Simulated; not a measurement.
# MgSe: an internal coordinate against the cell

Aim: map the energy of MgSe (P6_3mc, No. 186; 4 atoms in the cell) over two coordinates, and find its wells, ridges and stiffness.

Program: an electronic-structure code. Level of theory: DFT LDA, scalar-relativistic, plane waves, PAW. These are calculated values, not measurements.

15 further runs of the same task are left out: 15 set aside as unsound or not needed.

## (1) Starting point

Symmetry: P6_3mc, No. 186, hexagonal system. Conventional cell: a = 4.221 Å, b = 4.221 Å, c = 6.817 Å, α = 90.00°, β = 90.00°, γ = 120.00°. Mg (site symmetry 3m) has 4 Se at 2.57 to 2.58 Å as nearest neighbours. Se (site symmetry 3m) has 4 Mg at 2.57 to 2.58 Å as nearest neighbours.

Coordinates:

```
CELL_PARAMETERS angstrom
4.22147 0.00000 0.00000
-2.11073 3.65590 0.00000
0.00000 0.00000 6.81672
ATOMIC_POSITIONS crystal
Mg 0.66667 0.33333 0.49831
Mg 0.33333 0.66667 0.99831
Se 0.66667 0.33333 0.87669
Se 0.33333 0.66667 0.37669
```

The structure comes from the Materials Project (structure only).

## (2) Probe: one point at the start

The input, input.yaml:

```yaml
crystal:
  lattice:
    - [4.2214672133, 0.0, 0.0]
    - [-2.1107336067, 3.655897848, 0.0]
    - [0.0, 0.0, 6.81671783]
  atoms:
    - { symbol: Mg, position: [0.66666667, 0.33333333, 0.49831224] }
    - { symbol: Mg, position: [0.33333333, 0.66666667, 0.99831224] }
    - { symbol: Se, position: [0.66666667, 0.33333333, 0.87668776] }
    - { symbol: Se, position: [0.33333333, 0.66666667, 0.37668776] }
basis:
  ecutwfc: 520.0
kpoints:
  mp_grid: { grid: [6, 6, 4] }
hamiltonian:
  xc: lda
scf:
  occupations: { method: gaussian, width: 0.1 }
output:
  forces: true
  stress: true
  eigenvalues: true
```

Launch:

```
> dft run input.yaml --threads 1 --pin off --max-ram 2048MiB --backend cpu --events-out ev --progress --plain --runs-dir out
```

The log of the run (excerpt; [...] marks lines left out):

```text
Warning: RAYON_NUM_THREADS=1 ignored (pool sized by the plan → 1); use --threads N
[...]
Pseudopotentials: kind: paw
Pseudopotential: Mg, paw, valence charge 10, recommended cutoff 420 eV (normal), Mg.paw
Pseudopotential: Se, paw, valence charge 16, recommended cutoff 420 eV (normal), Se.paw
Functional definition: SPW92
[...]
Crystal: 4 atoms, lattice volume = 105.204 Å³
Basis set: ecut = 520 eV, 2827 PW (Γ)
Bands: 32, of which v1, the nominal top of the filled ones, is band 26 counted from 1 (25 counted from 0)
Symmetry: 12 space group operations
Space group: P63mc (ITA 186), of the structure as read, at distance tolerance 4.7e-5 Å
k-points: 21 of 144 (time reversal used)
[...]
SCF iter   1: F=—  HF=-14574.682000 eV  |F-HF|=—  |Δ(HF+E_count)|=         —  Δρ=5.36e-3  dr2=1.25e-2  ethr=1.77e-3  ⟨swp⟩=6.1  Hψ=3021  notcnv=0
[...]
SCF iter   6: F=-14574.673155 eV  HF=-14574.673155 eV  |F-HF|=3.91e-8  |Δ(HF+E_count)|=   1.33e-6  Δρ=5.76e-6  dr2=6.62e-8  ethr=1.92e-10  ⟨swp⟩=4.7  Hψ=2907  notcnv=0
[...]
SCF converged after 6 iterations
Free energy (F): -14574.673155 eV
[...]
E sigma→0 (E₀):  -14574.673155 eV
Fermi energy:    5.164572 eV
[...]
--- Forces (eV/Å), atoms counted from 1 ---
  atom   1  Mg    -0.00000000     0.00000000    -0.00804553
  atom   2  Mg     0.00000000    -0.00000000    -0.00804553
  atom   3  Se    -0.00000000     0.00000000     0.00802194
  atom   4  Se     0.00000000    -0.00000000     0.00802194
[...]
--- Stress (GPa, compression-positive) ---
       -1.804421      -0.000000      -0.000000
        0.000000      -1.804421       0.000000
       -0.000000       0.000000      -1.826227
  P = ⅓ Tr σ = -1.8117 GPa (-18.117 kbar)
--- Band table (eV; the first three rows and the last of 21) ---
[...]
```

Run time: 6.2 s. Hardware: 1 thread of Intel Xeon Platinum 8259CL at 2.50GHz (Skylake/Cascade Lake), shared host; peak memory 0.41 GiB.

The probe gives pressure -1.8 GPa, largest force 0.01 eV/Å, gap on this mesh 2.39 eV. By this gap the next run takes a mesh of 9×9×4 and a smearing of 0.02 eV.

## (3) The relaxation

Edit input.yaml of step 2 so:

```diff
@@ -13,3 +13,3 @@
 kpoints:
-  mp_grid: { grid: [6, 6, 4] }
+  mp_grid: { grid: [9, 9, 4] }
 hamiltonian:
@@ -17,3 +17,3 @@
 scf:
-  occupations: { method: gaussian, width: 0.1 }
+  occupations: { method: gaussian, width: 0.02 }
 output:
@@ -22 +22,10 @@
   eigenvalues: true
+  write_density: true
+  write_potential: true
+  elf: true
+  volumetric_format: npy
+relax:
+  adjacent_minimum: "off"
+  f_tol: 0.005
+  max_steps: 80
+  cell: { stress_tol: 0.05 }
```

Launch:

```
> dft run input.yaml --threads 1 --pin off --max-ram 2048MiB --backend cpu --events-out ev --progress --plain --runs-dir out
```

The log of the run (excerpt; [...] marks lines left out):

```text
Warning: RAYON_NUM_THREADS=1 ignored (pool sized by the plan → 1); use --threads N
[...]
[... 4 set-up lines as earlier in the session ...]
[...]
Crystal: 4 atoms, lattice volume = 105.204 Å³
Basis set: ecut = 520 eV, 2827 PW (Γ)
Bands: 32, of which v1, the nominal top of the filled ones, is band 26 counted from 1 (25 counted from 0)
[... 2 set-up lines as earlier in the session ...]
k-points: 36 of 324 (time reversal used)
[...]
SCF iter   1: F=—  HF=-14574.683201 eV  |F-HF|=—  |Δ(HF+E_count)|=         —  Δρ=5.36e-3  dr2=1.26e-2  ethr=1.77e-3  ⟨swp⟩=6.6  Hψ=5171  notcnv=0
[...]
        0.005768       0.000000       0.000000
        0.000000       0.005768       0.000000
        0.000000       0.000000      -0.002393
  P = ⅓ Tr σ = 0.0030 GPa (0.030 kbar)
--- Band table (eV; the first three rows and the last of 36) ---
[...]
--- Relaxed structure (3 steps of the walk, 3 accepted, 1 SCFs on fresh bases) ---
  F+E_penalty+E_count = -14574.69771616 eV   max|allowed force component| = 2.349e-3 eV/Å   (the final SCF, on the basis selected at the relaxed cell)
  cell:  # Å, volume = 101.2028 Å³
    - [4.170885501651319, 2.8521686606210113e-11, 1.4351977018833763e-35]
    - [-2.0854427508503597, 3.6120928006919835, 6.142828459200373e-34]
    - [-7.184314250345806e-34, 7.879570468121205e-34, 6.717465402919366]
  atoms:
    - { symbol: Mg, position: [0.6666666666666665, 0.33333333333333337, 0.49788037108415917] }
    - { symbol: Mg, position: [0.33333333333333337, 0.6666666666666667, 0.9978803710841593] }
    - { symbol: Se, position: [0.6666666666666665, 0.33333333333333337, 0.8771196289158407] }
    - { symbol: Se, position: [0.33333333333333337, 0.6666666666666667, 0.3771196289158407] }
```

Run time: 49 s. Hardware: 1 thread of Intel Xeon Platinum 8259CL at 2.50GHz (Skylake/Cascade Lake), shared host; peak memory 0.48 GiB.

Relaxation path:

| step | E - E(step 1) (eV/cell) | largest force component (eV/Å) | pressure (GPa) | volume (Å³) |
| --- | --- | --- | --- | --- |
| 1 | 0.0000 | 0.0078 | -1.81 | 105.20 |
| 2 | -0.0235 | 0.0068 | -0.04 | 101.30 |
| 3 | -0.0235 | 0.0024 | 0.00 | 101.20 |
| 4 | -0.0234 | 0.0023 | 0.00 | 101.20 |

Step 1 is the start. Step 4 repeats the geometry before it on a plane-wave basis chosen anew for that cell, so its energy need not be comparable with the rows above.

|  | before | after | change |
| --- | --- | --- | --- |
| a (Å) | 4.221 | 4.171 | -1.2 % |
| b (Å) | 4.221 | 4.171 | -1.2 % |
| c (Å) | 6.817 | 6.717 | -1.5 % |
| volume (Å³/atom) | 26.30 | 25.30 | -3.8 % |
| shortest distance (Å) | 2.574 | 2.541 | -1.3 % |
| space group (0.01 Å) | P6_3mc | P6_3mc | same |

Forces and stress were held to the start's 12 operations: a distortion of lower symmetry was not tested.

Density in a lattice plane of the grid's cell (edges 4.17 and 6.72 Å, at 0.333 of the third edge), which holds Mg and Se.

Ten even steps from ' ' (0.02 e/Å³) to '@' (29.25 e/Å³):
```
                  ::..      
                --@@%%::    
                --@@##..    
                  ....      
                            
                            
                            
                            
                ..----      
                --@@%%..    
                ..==--      
                            
                            
                            
                            
                            
                            
                            
                            
                            
```
Columns run along the first of these edges and rows up along the second, over one cell in 14 and 20 even steps from the bottom left corner. Atoms in the plane (fractional): Mg at (0.67, 0.50), Se at (0.67, 0.88).

ELF in the same plane.

Ten even steps from '0' (0.02) to '9' (0.83):
```
83015899867999
84116999512799
84115898522799
62014799877998
41002589999997
20000368999985
00000123333332
11111100122000
34554201444300
67777402422411
88888711544303
88888840133105
88888751000026
67777642000125
46665420000012
23443100000001
01111000111000
10000124555432
31001478888876
62003799999999
```
Columns run along the first of these edges and rows up along the second, over one cell in 14 and 20 even steps from the bottom left corner. Atoms in the plane (fractional): Mg at (0.67, 0.50), Se at (0.67, 0.88).

Both are smooth fields of the valence electrons: close to the nuclei they are not physical.

The highest ELF values outside the cores: 0.86 on the Se–Mg line, 1.2 Å from Se.

## (4) The zero of the map

The input, input.yaml:

```yaml
crystal:
  lattice:
    - [4.1708855017, 0.0, 0.0]
    - [-2.0854427509, 3.6120928007, 0.0]
    - [0.0, 0.0, 6.7174654029]
  atoms:
    - { symbol: Mg, position: [0.6666666667, 0.3333333333, 0.4978803711] }
    - { symbol: Mg, position: [0.3333333333, 0.6666666667, 0.9978803711] }
    - { symbol: Se, position: [0.6666666667, 0.3333333333, 0.8771196289] }
    - { symbol: Se, position: [0.3333333333, 0.6666666667, 0.3771196289] }
basis:
  ecutwfc: 520.0
kpoints:
  mp_grid: { grid: [6, 6, 4] }
hamiltonian:
  xc: lda
scf:
  occupations: { method: gaussian, width: 0.05 }
output:
  forces: true
  stress: true
  eigenvalues: true
```

Launch:

```
> dft run input.yaml --threads 1 --pin off --max-ram 2048MiB --backend cpu --events-out ev --progress --plain --runs-dir out
```

The log of the run (excerpt; [...] marks lines left out):

```text
Warning: RAYON_NUM_THREADS=1 ignored (pool sized by the plan → 1); use --threads N
[...]
[... 4 set-up lines as earlier in the session ...]
[...]
Crystal: 4 atoms, lattice volume = 101.203 Å³
Basis set: ecut = 520 eV, 2731 PW (Γ)
Bands: 32, of which v1, the nominal top of the filled ones, is band 26 counted from 1 (25 counted from 0)
[... 2 set-up lines as earlier in the session ...]
k-points: 21 of 144 (time reversal used)
[...]
SCF iter   1: F=—  HF=-14574.705462 eV  |F-HF|=—  |Δ(HF+E_count)|=         —  Δρ=5.51e-3  dr2=1.20e-2  ethr=1.77e-3  ⟨swp⟩=6.3  Hψ=2935  notcnv=0
[...]
SCF iter   6: F=-14574.696547 eV  HF=-14574.696547 eV  |F-HF|=3.53e-8  |Δ(HF+E_count)|=   1.12e-6  Δρ=5.94e-6  dr2=6.28e-8  ethr=1.92e-10  ⟨swp⟩=5.0  Hψ=2900  notcnv=0
[...]
SCF converged after 6 iterations
Free energy (F): -14574.696547 eV
[...]
E sigma→0 (E₀):  -14574.696547 eV
Fermi energy:    5.627859 eV
[...]
--- Forces (eV/Å), atoms counted from 1 ---
  atom   1  Mg     0.00000000     0.00000000    -0.00266363
  atom   2  Mg    -0.00000000    -0.00000000    -0.00266363
  atom   3  Se     0.00000000     0.00000000     0.00263664
  atom   4  Se    -0.00000000    -0.00000000     0.00263664
[...]
--- Stress (GPa, compression-positive) ---
        0.013389       0.000000      -0.000000
        0.000000       0.013389       0.000000
       -0.000000      -0.000000      -0.009078
  P = ⅓ Tr σ = 0.0059 GPa (0.059 kbar)
--- Band table (eV; the first three rows and the last of 21) ---
[...]
```

Wall time 6.1 s (1 thread of Intel Xeon Platinum 8259CL at 2.50GHz (Skylake/Cascade Lake), shared host); peak memory 0.41 GiB.

## (5) Setting up the map

Atoms count from 1 in the order of the input.

The energy is mapped over a free internal coordinate and the cell.

The axes are (1) shift of Mg1 along [0 0 1], its symmetry partners moved as symmetry demands (measured in the relaxed cell): 7 values from −0.305 Å; (2) c/a of the conventional cell at fixed volume: 7 values from 1.482 to 1.739.

Nothing else is relaxed (all other coordinates fixed). Energies count from the relaxed crystal. Points are written as (first, second).

Of the runs on the grid, 8 are shown in the steps below; the others differ only in the two coordinates.

## (6) Point (0.305 Å, 1.568)

The input, input.yaml:

```yaml
crystal:
  lattice:
    - [4.2086444697, 0.0, 0.0]
    - [-2.1043222349, 3.6447930262, 0.0]
    - [0.0, 0.0, 6.5974710706]
  atoms:
    - { symbol: Mg, position: [0.6666666667, 0.3333333333, 0.543284401] }
    - { symbol: Mg, position: [0.3333333333, 0.6666666667, 1.043284401] }
    - { symbol: Se, position: [0.6666666667, 0.3333333333, 0.8771196289] }
    - { symbol: Se, position: [0.3333333333, 0.6666666667, 0.3771196289] }
basis:
  ecutwfc: 520.0
kpoints:
  mp_grid: { grid: [6, 6, 4] }
hamiltonian:
  xc: lda
scf:
  occupations: { method: gaussian, width: 0.05 }
output:
  forces: true
  stress: true
  eigenvalues: true
```

Launch:

```
> dft run input.yaml --threads 1 --pin off --max-ram 2048MiB --backend cpu --events-out ev --progress --plain --runs-dir out
```

The log of the run (excerpt; [...] marks lines left out):

```text
Warning: RAYON_NUM_THREADS=1 ignored (pool sized by the plan → 1); use --threads N
[...]
[... 4 set-up lines as earlier in the session ...]
[...]
Crystal: 4 atoms, lattice volume = 101.203 Å³
Basis set: ecut = 520 eV, 2719 PW (Γ)
Bands: 32, of which v1, the nominal top of the filled ones, is band 26 counted from 1 (25 counted from 0)
[... 2 set-up lines as earlier in the session ...]
k-points: 21 of 144 (time reversal used)
[...]
SCF iter   1: F=—  HF=-14573.784992 eV  |F-HF|=—  |Δ(HF+E_count)|=         —  Δρ=5.54e-3  dr2=1.25e-2  ethr=1.77e-3  ⟨swp⟩=6.4  Hψ=2811  notcnv=0  defer=1
[...]
SCF iter   7: F=-14573.776389 eV  HF=-14573.776389 eV  |F-HF|=2.63e-9  |Δ(HF+E_count)|=   1.07e-7  Δρ=2.05e-6  dr2=9.25e-9  ethr=1.92e-10  ⟨swp⟩=6.7  Hψ=2334  notcnv=0
[...]
SCF converged after 7 iterations
Free energy (F): -14573.776389 eV
[...]
E sigma→0 (E₀):  -14573.776389 eV
Fermi energy:    5.623983 eV
[...]
--- Forces (eV/Å), atoms counted from 1 ---
  atom   1  Mg    -0.00000000    -0.00000000    -3.34536621
  atom   2  Mg    -0.00000000     0.00000000    -3.34536621
  atom   3  Se     0.00000000    -0.00000000     3.34536939
  atom   4  Se     0.00000000     0.00000000     3.34536939
[...]
--- Stress (GPa, compression-positive) ---
       -3.458207       0.000000      -0.000000
        0.000000      -3.458207       0.000000
       -0.000000       0.000000      18.127196
  P = ⅓ Tr σ = 3.7369 GPa (37.369 kbar)
--- Band table (eV; the first three rows and the last of 21) ---
[...]
```

It took 6.4 s on 1 thread of Intel Xeon Platinum 8259CL at 2.50GHz (Skylake/Cascade Lake), shared host; peak memory 0.4 GiB.

On the map this point reads 230 meV/atom.

## (7) Point (0.305 Å, 1.739)

Edit input.yaml of step 6 so:

```diff
@@ -2,5 +2,5 @@
   lattice:
-    - [4.2086444697, 0.0, 0.0]
-    - [-2.1043222349, 3.6447930262, 0.0]
-    - [0.0, 0.0, 6.5974710706]
+    - [4.0652522866, 0.0, 0.0]
+    - [-2.0326261433, 3.520611753, 0.0]
+    - [0.0, 0.0, 7.0710998273]
   atoms:
```

Launch:

```
> dft run input.yaml --threads 1 --pin off --max-ram 2048MiB --backend cpu --events-out ev --progress --plain --runs-dir out
```

The log of the run (excerpt; [...] marks lines left out):

```text
Warning: RAYON_NUM_THREADS=1 ignored (pool sized by the plan → 1); use --threads N
[...]
[... 4 set-up lines as earlier in the session ...]
[...]
Crystal: 4 atoms, lattice volume = 101.203 Å³
Basis set: ecut = 520 eV, 2673 PW (Γ)
Bands: 32, of which v1, the nominal top of the filled ones, is band 26 counted from 1 (25 counted from 0)
[... 2 set-up lines as earlier in the session ...]
k-points: 21 of 144 (time reversal used)
[...]
SCF iter   1: F=—  HF=-14574.348552 eV  |F-HF|=—  |Δ(HF+E_count)|=         —  Δρ=5.50e-3  dr2=1.24e-2  ethr=1.77e-3  ⟨swp⟩=6.3  Hψ=2954  notcnv=0
[...]
SCF iter   6: F=-14574.339814 eV  HF=-14574.339813 eV  |F-HF|=3.54e-8  |Δ(HF+E_count)|=   1.00e-6  Δρ=6.56e-6  dr2=7.29e-8  ethr=1.92e-10  ⟨swp⟩=4.6  Hψ=2816  notcnv=0
[...]
SCF converged after 6 iterations
Free energy (F): -14574.339814 eV
[...]
E sigma→0 (E₀):  -14574.339814 eV
Fermi energy:    5.687450 eV
[...]
--- Forces (eV/Å), atoms counted from 1 ---
  atom   1  Mg    -0.00000000     0.00000000    -1.58061313
  atom   2  Mg     0.00000000    -0.00000000    -1.58061313
  atom   3  Se     0.00000000     0.00000000     1.58063400
  atom   4  Se     0.00000000    -0.00000000     1.58063400
[...]
--- Stress (GPa, compression-positive) ---
       -1.252707       0.000000       0.000000
       -0.000000      -1.252707      -0.000000
        0.000000      -0.000000       3.670555
  P = ⅓ Tr σ = 0.3884 GPa (3.884 kbar)
--- Band table (eV; the first three rows and the last of 21) ---
[...]
```

It took 6.2 s on 1 thread of Intel Xeon Platinum 8259CL at 2.50GHz (Skylake/Cascade Lake), shared host; peak memory 0.41 GiB.

On the map this point reads 89 meV/atom.

## (8) The run at (0.102 Å, 1.739)

Edit input.yaml of step 7 so:

```diff
@@ -6,4 +6,4 @@
   atoms:
-    - { symbol: Mg, position: [0.6666666667, 0.3333333333, 0.543284401] }
-    - { symbol: Mg, position: [0.3333333333, 0.6666666667, 1.043284401] }
+    - { symbol: Mg, position: [0.6666666667, 0.3333333333, 0.5130200099] }
+    - { symbol: Mg, position: [0.3333333333, 0.6666666667, 1.0130200099] }
     - { symbol: Se, position: [0.6666666667, 0.3333333333, 0.8771196289] }
```

Launch:

```
> dft run input.yaml --threads 1 --pin off --max-ram 2048MiB --backend cpu --events-out ev --progress --plain --runs-dir out
```

The log of the run (excerpt; [...] marks lines left out):

```text
[...]
SCF converged after 6 iterations
Free energy (F): -14574.642086 eV
[...]
E sigma→0 (E₀):  -14574.642086 eV
Fermi energy:    5.631090 eV
[...]
--- Forces (eV/Å), atoms counted from 1 ---
  atom   1  Mg     0.00000000     0.00000000    -0.00705134
  atom   2  Mg     0.00000000    -0.00000000    -0.00705134
  atom   3  Se     0.00000000     0.00000000     0.00710543
  atom   4  Se     0.00000000    -0.00000000     0.00710543
[...]
--- Stress (GPa, compression-positive) ---
        1.084168      -0.000000      -0.000000
        0.000000       1.084168      -0.000000
        0.000000       0.000000      -2.402226
  P = ⅓ Tr σ = -0.0780 GPa (-0.780 kbar)
--- Band table (eV; the first three rows and the last of 21) ---
[...]
```

Run time: 5.8 s. Hardware: 1 thread of Intel Xeon Platinum 8259CL at 2.50GHz (Skylake/Cascade Lake), shared host; peak memory 0.4 GiB.

Energy on the map's scale: 14 meV/atom.

## (9) Point (0.102 Å, 1.611)

Edit input.yaml of step 8 so:

```diff
@@ -2,5 +2,5 @@
   lattice:
-    - [4.0652522866, 0.0, 0.0]
-    - [-2.0326261433, 3.520611753, 0.0]
-    - [0.0, 0.0, 7.0710998273]
+    - [4.1708855017, 0.0, 0.0]
+    - [-2.0854427509, 3.6120928007, 0.0]
+    - [0.0, 0.0, 6.7174654029]
   atoms:
```

Launch:

```
> dft run input.yaml --threads 1 --pin off --max-ram 2048MiB --backend cpu --events-out ev --progress --plain --runs-dir out
```

The log of the run (excerpt; [...] marks lines left out):

```text
[...]
SCF converged after 6 iterations
Free energy (F): -14574.637138 eV
[...]
E sigma→0 (E₀):  -14574.637138 eV
Fermi energy:    5.616269 eV
[...]
--- Forces (eV/Å), atoms counted from 1 ---
  atom   1  Mg     0.00000000     0.00000000    -0.62205753
  atom   2  Mg    -0.00000000    -0.00000000    -0.62205753
  atom   3  Se     0.00000000     0.00000000     0.62202612
  atom   4  Se    -0.00000000    -0.00000000     0.62202612
[...]
--- Stress (GPa, compression-positive) ---
       -1.093922       0.000000      -0.000000
        0.000000      -1.093922      -0.000000
       -0.000000       0.000000       2.987635
  P = ⅓ Tr σ = 0.2666 GPa (2.666 kbar)
--- Band table (eV; the first three rows and the last of 21) ---
[...]
```

It took 6.2 s on 1 thread of Intel Xeon Platinum 8259CL at 2.50GHz (Skylake/Cascade Lake), shared host; peak memory 0.4 GiB.

Energy on the map's scale: 15 meV/atom.

## (10) The run at (−0.305 Å, 1.696)

The input, input.yaml:

```yaml
crystal:
  lattice:
    - [4.0992339352, 0.0, 0.0]
    - [-2.0496169676, 3.5500407239, 0.0]
    - [0.0, 0.0, 6.9543503711]
  atoms:
    - { symbol: Mg, position: [0.6666666667, 0.3333333333, 0.4524763412] }
    - { symbol: Mg, position: [0.3333333333, 0.6666666667, 0.9524763412] }
    - { symbol: Se, position: [0.6666666667, 0.3333333333, 0.8771196289] }
    - { symbol: Se, position: [0.3333333333, 0.6666666667, 0.3771196289] }
basis:
  ecutwfc: 520.0
kpoints:
  mp_grid: { grid: [6, 6, 4] }
hamiltonian:
  xc: lda
scf:
  occupations: { method: gaussian, width: 0.05 }
output:
  forces: true
  stress: true
  eigenvalues: true
```

Launch:

```
> dft run input.yaml --threads 1 --pin off --max-ram 2048MiB --backend cpu --events-out ev --progress --plain --runs-dir out
```

The log of the run (excerpt; [...] marks lines left out):

```text
[...]
SCF converged after 6 iterations
Free energy (F): -14574.207690 eV
[...]
E sigma→0 (E₀):  -14574.207690 eV
Fermi energy:    5.739892 eV
[...]
--- Forces (eV/Å), atoms counted from 1 ---
  atom   1  Mg     0.00000000     0.00000000     0.86524560
  atom   2  Mg     0.00000000    -0.00000000     0.86524560
  atom   3  Se     0.00000000     0.00000000    -0.86525134
  atom   4  Se     0.00000000    -0.00000000    -0.86525134
[...]
--- Stress (GPa, compression-positive) ---
        6.075509       0.000000       0.000000
       -0.000000       6.075509      -0.000000
       -0.000000       0.000000      -4.441222
  P = ⅓ Tr σ = 2.5699 GPa (25.699 kbar)
--- Band table (eV; the first three rows and the last of 21) ---
[...]
```

Run time: 6.1 s. Hardware: 1 thread of Intel Xeon Platinum 8259CL at 2.50GHz (Skylake/Cascade Lake), shared host; peak memory 0.41 GiB.

That is 122 meV/atom from the zero.

(Part 1 of 2 ends here.)
